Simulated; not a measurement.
# C: a line through an energy map, part 2 of 2

One line of a two-coordinate grid on C (P6_3/mmc, No. 194; 4 atoms in the cell): amplitude of mode 10 (1264 cm⁻¹) is varied, at amplitude of mode 4 (527 cm⁻¹) = −0.015 Å.

DFT PBE, scalar-relativistic, plane waves, PAW. The steps go on from the part before.

## (6) The run at (−0.015 Å, −0.015 Å)

A COD entry behind a cell of this session may itself be a prediction, so a difference from it is no test against experiment.

Input file input.yaml:

```yaml
crystal:
  lattice:
    - [2.5116408682, 0.0, 0.0]
    - [-1.2558204341, 2.175144797, 0.0]
    - [0.0, 0.0, 4.1802948982]
  atoms:
    - { symbol: C, position: [0.3273611419, 0.6666666667, 0.0591431437] }
    - { symbol: C, position: [0.6726388581, 0.3333333333, 0.5591431437] }
    - { symbol: C, position: [0.3393055247, 0.6666666667, 0.4408568563] }
    - { symbol: C, position: [0.6606944753, 0.3333333333, 0.9408568563] }
basis:
  ecutwfc: 520.0
kpoints:
  mp_grid: { grid: [12, 12, 6] }
hamiltonian:
  xc: pbe
  pseudopotentials: { kind: paw, paw: { folder: soft_1 } }
scf:
  occupations: { method: gaussian, width: 0.05 }
output:
  forces: true
  stress: true
  eigenvalues: true
```

On the command line:

```
> dft run input.yaml --threads 1 --pin off --max-ram 2048MiB --backend cpu --events-out ev --progress --plain --runs-dir out
```

The log of the run, cut to the lines that bear on the results:

```text
[...]
SCF converged after 6 iterations
Free energy (F): -1003.102040 eV
[...]
E sigma→0 (E₀):  -1003.102040 eV
Fermi energy:    15.394335 eV
[...]
--- Forces (eV/Å), atoms counted from 1 ---
  atom   1  C      0.18288208     0.00108774     1.00110028
  atom   2  C     -0.18288208    -0.00108774     1.00110028
  atom   3  C     -0.18288208     0.00108774    -1.00110028
  atom   4  C      0.18288208    -0.00108774    -1.00110028
[...]
--- Stress (GPa, compression-positive) ---
        0.645878       0.000000       0.000000
        0.000000       0.725401       0.000000
        0.000000       0.000000       0.886292
  P = ⅓ Tr σ = 0.7525 GPa (7.525 kbar)
--- Band table (eV; the first three rows and the last of 172) ---
  k-point 0: bands = ["-8.2020", "-2.7427", "0.0879", "10.3582", "10.3595", "13.2409", "13.2453", "13.5550", "18.3656", "18.6563", "18.6575", "21.4802"]
[...]
```

Run time: 12 s. Hardware: 1 thread of Arm Neoverse N1, shared host; peak memory 0.33 GiB.

That is 0.036 eV from the zero.

## (7) The run at (−0.015 Å, 0.000 Å)

Input file input.yaml:

```yaml
crystal:
  lattice:
    - [2.5116408682, 0.0, 0.0]
    - [-1.2558204341, 2.175144797, 0.0]
    - [0.0, 0.0, 4.1802948982]
  atoms:
    - { symbol: C, position: [0.3273611419, 0.6666666667, 0.0627314073] }
    - { symbol: C, position: [0.6726388581, 0.3333333333, 0.5627314073] }
    - { symbol: C, position: [0.3393055247, 0.6666666667, 0.4372685927] }
    - { symbol: C, position: [0.6606944753, 0.3333333333, 0.9372685927] }
basis:
  ecutwfc: 520.0
kpoints:
  mp_grid: { grid: [12, 12, 6] }
hamiltonian:
  xc: pbe
  pseudopotentials: { kind: paw, paw: { folder: soft_1 } }
scf:
  occupations: { method: gaussian, width: 0.05 }
output:
  forces: true
  stress: true
  eigenvalues: true
```

On the command line:

```
> dft run input.yaml --threads 1 --pin off --max-ram 2048MiB --backend cpu --events-out ev --progress --plain --runs-dir out
```

The log of the run, cut to the lines that bear on the results:

```text
[...]
SCF converged after 6 iterations
Free energy (F): -1003.132606 eV
[...]
E sigma→0 (E₀):  -1003.132606 eV
Fermi energy:    15.184606 eV
[...]
--- Forces (eV/Å), atoms counted from 1 ---
  atom   1  C      0.18404604     0.00114349    -0.00077670
  atom   2  C     -0.18404604    -0.00114349    -0.00077670
  atom   3  C     -0.18404604     0.00114349     0.00077670
  atom   4  C      0.18404604    -0.00114349     0.00077670
[...]
--- Stress (GPa, compression-positive) ---
       -0.064120       0.000000       0.000000
        0.000000       0.015189       0.000000
        0.000000       0.000000      -0.008184
  P = ⅓ Tr σ = -0.0190 GPa (-0.190 kbar)
--- Band table (eV; the first three rows and the last of 172) ---
  k-point 0: bands = ["-8.1931", "-2.6493", "-0.1052", "10.4452", "10.4465", "13.0415", "13.5007", "13.5054", "18.4826", "18.4837", "18.8415", "21.5432"]
[...]
```

Run time: 12 s. Hardware: 1 thread of Arm Neoverse N1, shared host; peak memory 0.33 GiB.

On the map this point reads 0.006 eV.

## (8) The run at (−0.015 Å, 0.015 Å)

Input file input.yaml:

```yaml
crystal:
  lattice:
    - [2.5116408682, 0.0, 0.0]
    - [-1.2558204341, 2.175144797, 0.0]
    - [0.0, 0.0, 4.1802948982]
  atoms:
    - { symbol: C, position: [0.3273611419, 0.6666666667, 0.0663196709] }
    - { symbol: C, position: [0.6726388581, 0.3333333333, 0.5663196709] }
    - { symbol: C, position: [0.3393055247, 0.6666666667, 0.4336803291] }
    - { symbol: C, position: [0.6606944753, 0.3333333333, 0.9336803291] }
basis:
  ecutwfc: 520.0
kpoints:
  mp_grid: { grid: [12, 12, 6] }
hamiltonian:
  xc: pbe
  pseudopotentials: { kind: paw, paw: { folder: soft_1 } }
scf:
  occupations: { method: gaussian, width: 0.05 }
output:
  forces: true
  stress: true
  eigenvalues: true
```

On the command line:

```
> dft run input.yaml --threads 1 --pin off --max-ram 2048MiB --backend cpu --events-out ev --progress --plain --runs-dir out
```

The log of the run, cut to the lines that bear on the results:

```text
[...]
SCF converged after 6 iterations
Free energy (F): -1003.099755 eV
[...]
E sigma→0 (E₀):  -1003.099755 eV
Fermi energy:    15.129341 eV
[...]
--- Forces (eV/Å), atoms counted from 1 ---
  atom   1  C      0.18252044     0.00119430    -1.11233358
  atom   2  C     -0.18252044    -0.00119430    -1.11233358
  atom   3  C     -0.18252044     0.00119430     1.11233358
  atom   4  C      0.18252044    -0.00119430     1.11233358
[...]
--- Stress (GPa, compression-positive) ---
       -0.545150       0.000000       0.000000
        0.000000      -0.467359       0.000000
        0.000000       0.000000       0.393835
  P = ⅓ Tr σ = -0.2062 GPa (-2.062 kbar)
--- Band table (eV; the first three rows and the last of 172) ---
  k-point 0: bands = ["-8.1880", "-2.5520", "-0.3140", "10.5241", "10.5255", "12.5325", "13.7691", "13.7742", "18.2921", "18.2932", "19.3404", "21.6120"]
[...]
```

It took 12 s on 1 thread of Arm Neoverse N1, shared host; peak memory 0.33 GiB.

Energy on the map's scale: 0.038 eV.

## (9) Point (−0.015 Å, 0.045 Å)

Input file input.yaml:

```yaml
crystal:
  lattice:
    - [2.5116408682, 0.0, 0.0]
    - [-1.2558204341, 2.175144797, 0.0]
    - [0.0, 0.0, 4.1802948982]
  atoms:
    - { symbol: C, position: [0.3273611419, 0.6666666667, 0.0734961981] }
    - { symbol: C, position: [0.6726388581, 0.3333333333, 0.5734961981] }
    - { symbol: C, position: [0.3393055247, 0.6666666667, 0.4265038019] }
    - { symbol: C, position: [0.6606944753, 0.3333333333, 0.9265038019] }
basis:
  ecutwfc: 520.0
kpoints:
  mp_grid: { grid: [12, 12, 6] }
hamiltonian:
  xc: pbe
  pseudopotentials: { kind: paw, paw: { folder: soft_1 } }
scf:
  occupations: { method: gaussian, width: 0.05 }
output:
  forces: true
  stress: true
  eigenvalues: true
```

On the command line:

```
> dft run input.yaml --threads 1 --pin off --max-ram 2048MiB --backend cpu --events-out ev --progress --plain --runs-dir out
```

The log of the run, cut to the lines that bear on the results:

```text
[...]
SCF converged after 6 iterations
Free energy (F): -1002.817895 eV
[...]
E sigma→0 (E₀):  -1002.817895 eV
Fermi energy:    15.018091 eV
[...]
--- Forces (eV/Å), atoms counted from 1 ---
  atom   1  C      0.17021462     0.00127293    -3.65560698
  atom   2  C     -0.17021462    -0.00127293    -3.65560698
  atom   3  C     -0.17021462     0.00127293     3.65560698
  atom   4  C      0.17021462    -0.00127293     3.65560698
[...]
--- Stress (GPa, compression-positive) ---
       -0.566182       0.000000       0.000000
        0.000000      -0.495881       0.000000
        0.000000       0.000000       5.671808
  P = ⅓ Tr σ = 1.5366 GPa (15.366 kbar)
--- Band table (eV; the first three rows and the last of 172) ---
  k-point 0: bands = ["-8.1915", "-2.3482", "-0.7766", "10.6506", "10.6521", "11.5317", "14.3289", "14.3349", "17.8592", "17.8602", "20.4008", "21.7652"]
[...]
```

Run time: 13 s. Hardware: 1 thread of Arm Neoverse N1, shared host; peak memory 0.33 GiB.

On the map this point reads 0.320 eV.

## (10) Grid point (−0.015 Å, 0.060 Å)

Input file input.yaml:

```yaml
crystal:
  lattice:
    - [2.5116408682, 0.0, 0.0]
    - [-1.2558204341, 2.175144797, 0.0]
    - [0.0, 0.0, 4.1802948982]
  atoms:
    - { symbol: C, position: [0.3273611419, 0.6666666667, 0.0770844617] }
    - { symbol: C, position: [0.6726388581, 0.3333333333, 0.5770844617] }
    - { symbol: C, position: [0.3393055247, 0.6666666667, 0.4229155383] }
    - { symbol: C, position: [0.6606944753, 0.3333333333, 0.9229155383] }
basis:
  ecutwfc: 520.0
kpoints:
  mp_grid: { grid: [12, 12, 6] }
hamiltonian:
  xc: pbe
  pseudopotentials: { kind: paw, paw: { folder: soft_1 } }
scf:
  occupations: { method: gaussian, width: 0.05 }
output:
  forces: true
  stress: true
  eigenvalues: true
```

On the command line:

```
> dft run input.yaml --threads 1 --pin off --max-ram 2048MiB --backend cpu --events-out ev --progress --plain --runs-dir out
```

The log of the run, cut to the lines that bear on the results:

```text
[...]
SCF converged after 6 iterations
Free energy (F): -1002.556219 eV
[...]
E sigma→0 (E₀):  -1002.556219 eV
Fermi energy:    14.962163 eV
[...]
--- Forces (eV/Å), atoms counted from 1 ---
  atom   1  C      0.15875328     0.00129217    -5.08406195
  atom   2  C     -0.15875328    -0.00129217    -5.08406195
  atom   3  C     -0.15875328     0.00129217     5.08406195
  atom   4  C      0.15875328    -0.00129217     5.08406195
[...]
--- Stress (GPa, compression-positive) ---
       -0.000255       0.000000       0.000000
        0.000000       0.063780       0.000000
        0.000000       0.000000      10.922430
  P = ⅓ Tr σ = 3.6620 GPa (36.620 kbar)
--- Band table (eV; the first three rows and the last of 172) ---
  k-point 0: bands = ["-8.2013", "-2.2432", "-1.0283", "10.6947", "10.6962", "11.0416", "14.6189", "14.6254", "17.6161", "17.6172", "20.9582", "21.8485"]
[...]
```

Wall time 11 s (1 thread of Arm Neoverse N1, shared host); peak memory 0.33 GiB.

Energy on the map's scale: 0.582 eV.

## (11) Results

What follows sums up all 2 parts.

| amplitude of mode 10 (1264 cm⁻¹), largest displacement (Å) | step | energy (eV) | slope (eV per Å) | pressure (GPa) | band gap on the k-mesh (eV) | largest force on an atom (eV/Å) |
| --- | --- | --- | --- | --- | --- | --- |
| −0.060 | 3 | 0.441 | −13.3 | 5.75 | 1.97 | 3.32 |
| −0.045 | 4 | 0.261 | −10.7 | 3.72 | 2.90 | 2.67 |
| −0.030 | 5 | 0.123 | −7.6 | 2.02 | 3.52 | 1.90 |
| −0.015 | 6 | 0.036 | −4.0 | 0.75 | 3.68 | 1.02 |
| 0.000 | 7 | 0.006 | 0.0 | −0.02 | 3.36 | 0.18 |
| 0.015 | 8 | 0.038 | 4.4 | −0.21 | 2.71 | 1.13 |
| 0.030 | – | 0.141 | 9.3 | 0.28 | 2.05 | 2.34 |
| 0.045 | 9 | 0.320 | 14.6 | 1.54 | 1.37 | 3.66 |
| 0.060 | 10 | 0.582 | 20.3 | 3.66 | 0.68 | 5.09 |

Energies count from the relaxed high-symmetry cell. Rows without a step come from runs not printed here or follow by symmetry. Slopes come from the forces (and the stress, where the cell changes), not from differences of energies.

The lowest point of the line is at 0.000 Å, 0.006 eV from the zero. Energies and slopes round the minimum, fitted together, put the minimum at 0.0000 Å, with a curvature of about 280 eV per Å². The highest point computed, at 0.060 Å, lies 0.576 eV above the lowest. This is one cut through a surface in two coordinates; the map's lowest point lies off it.

The gaps are Kohn-Sham values of a semilocal functional, not quasiparticle or optical gaps. Such gaps usually fall short of the measured ones.
